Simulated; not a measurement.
**HfN₂ (triplet): relaxing a cheap start**

Aim: relax a generated start of HfN₂ (triplet) and see which bonds hold.

The runs use an electronic-structure code, Gaussian basis; UKS PBE0/def2-TZVP.

## 1. Starting geometry

3 atoms, charge 0, spin multiplicity 3.

Atoms are counted from 1 here; the program's logs count them from 0.

Bond lengths: Hf1–N2 1.918 Å, Hf1–N3 1.918 Å. Angles: N2–Hf1–N3 101.2°.

The start was built by rule and, where that kept it together, relaxed with GFN2-xTB. Sticks and bond lists go by distance. No spin-orbit coupling is included. Elements past krypton take def2 core potentials.

## 2. The run

File in.yaml:

```yaml
crystal:
  periodic: [false, false, false]
  atoms:
    - {symbol: Hf, position_ang: [0.004831, 0.000185, -0.165150]}
    - {symbol: N, position_ang: [-0.040619, 1.480755, 1.053643]}
    - {symbol: N, position_ang: [-0.020942, -1.483118, 1.050891]}
basis:
  gaussian: {orbitals: def2-TZVP}
magnetization: {spin_polarized: true, initial_magnetization: 2}
hamiltonian: {xc: pbe0}
relax: {f_tol: 0.004, max_steps: 80}
```

Run with:

```
> dft run in.yaml --threads 1 --pin off --events-out ev --progress --plain --max-ram 2176MiB
```

What it wrote, cut to the lines that bear on the results:

```text
Functional definition: PBE0
  name "PBE0"
  cite "Adamo & Barone, J. Chem. Phys. 110, 6158 (1999) doi:10.1063/1.478522"
  cite "Perdew, Burke & Ernzerhof, Phys. Rev. Lett. 77, 3865 (1996) doi:10.1103/PhysRevLett.77.3865"
  parent pbe
[...]
703 factors; their error is unknown
[...]
mean field -4277.49108391 eV, -157.1948979460 hartree, gradient 2.0e-8 eV, S^2 2.102193; 9 other end points of the search recorded, 0 dependent functions left out
[...]
reference -4277.49110674 eV, -157.1948987850 hartree; 14, 12 occupied and 88, 90 virtual orbitals, 703 factors
WARN: the results are in doubt because the forces break the atoms' symmetry
relax step   1: F+E_penalty+E_count = -4277.49108391 eV  Δ(F+E_penalty+E_count) = +0.000e0 eV  max|allowed force component| = 1.856e0 eV/Å  Δτ_max = 0.0000 Å  (633 SCF iters, accepted)
[...]
relax step   7: F+E_penalty+E_count = -4277.78180503 eV  Δ(F+E_penalty+E_count) = -3.746e-5 eV  max|allowed force component| = 4.997e-2 eV/Å  Δτ_max = 0.0040 Å  (72 SCF iters, accepted)
[...]
relax step   8: F+E_penalty+E_count = -4277.78184960 eV  Δ(F+E_penalty+E_count) = -4.457e-5 eV  max|allowed force component| = 1.226e-4 eV/Å  Δτ_max = 0.0017 Å  (124 SCF iters, accepted)
703 factors; their error is unknown
[...]
mean field -4277.78184960 eV, -157.2055833882 hartree, gradient 7.8e-7 eV, S^2 2.061021; 6 other end points of the search recorded, 0 dependent functions left out
[...]
reference -4277.78187240 eV, -157.2055842258 hartree; 14, 12 occupied and 88, 90 virtual orbitals, 703 factors
Total energy: -4277.78187240 eV, -157.2055842258 hartree
Atom 0 at     0.001574    -0.001148    -0.053521 Å, force    -0.000002     0.000123     0.000056 eV/Å
Atom 1 at    -0.038851     1.471583     0.995288 Å, force     0.000003    -0.000122    -0.000072 eV/Å
Atom 2 at    -0.019453    -1.472613     0.997617 Å, force    -0.000000    -0.000001     0.000016 eV/Å
Dipole moment:     0.040409    -0.000823    -1.380883 e Å
```

Wall time 2.3 min (1 thread of AMD EPYC 7R43, shared host); peak memory 0.27 GiB.

Relaxation path:

| step | energy from step 1 (eV) | largest force component (eV/Å) |
| --- | --- | --- |
| 1 | 0.0000 | 1.8558 |
| 2 | -0.1625 | 1.0165 |
| 3 | -0.2439 | 1.2876 |
| 4 | -0.2702 | 0.9215 |
| 5 | -0.2850 | 0.4931 |
| 6 | -0.2907 | 0.0663 |
| 7 | -0.2907 | 0.0500 |
| 8 | -0.2908 | 0.0001 |

Distances of close pairs at the start and the end, largest changes first:

| bond | before (Å) | after (Å) | change (Å) |
| --- | --- | --- | --- |
| Hf1–N3 | 1.918 | 1.808 | -0.110 |
| Hf1–N2 | 1.918 | 1.808 | -0.110 |

Mulliken charges at the end point, from the report:

| atom | value (e) |
| --- | --- |
| Hf1 | 0.93 |
| N2 | -0.47 |
| N3 | -0.47 |

At the end: Bond lengths: Hf1–N2 1.808 Å, Hf1–N3 1.808 Å. Angles: N2–Hf1–N3 109.0°.

## 3. What came out

| quantity | value |
| --- | --- |
| steps | 8 |
| energy gained | 0.291 eV |
| shift from the start (rms) | 0.079 Å |
| total energy | -4277.7819 eV |
| dipole moment | 6.64 D |
| ⟨S²⟩ | 2.061 |

In words: The bonds of the start are those of the end. Hf1–N3 went from 1.918 to 1.808 Å. No vibrations were run, so this is a stationary point, not a proven minimum, and this spin need not be the ground state's.
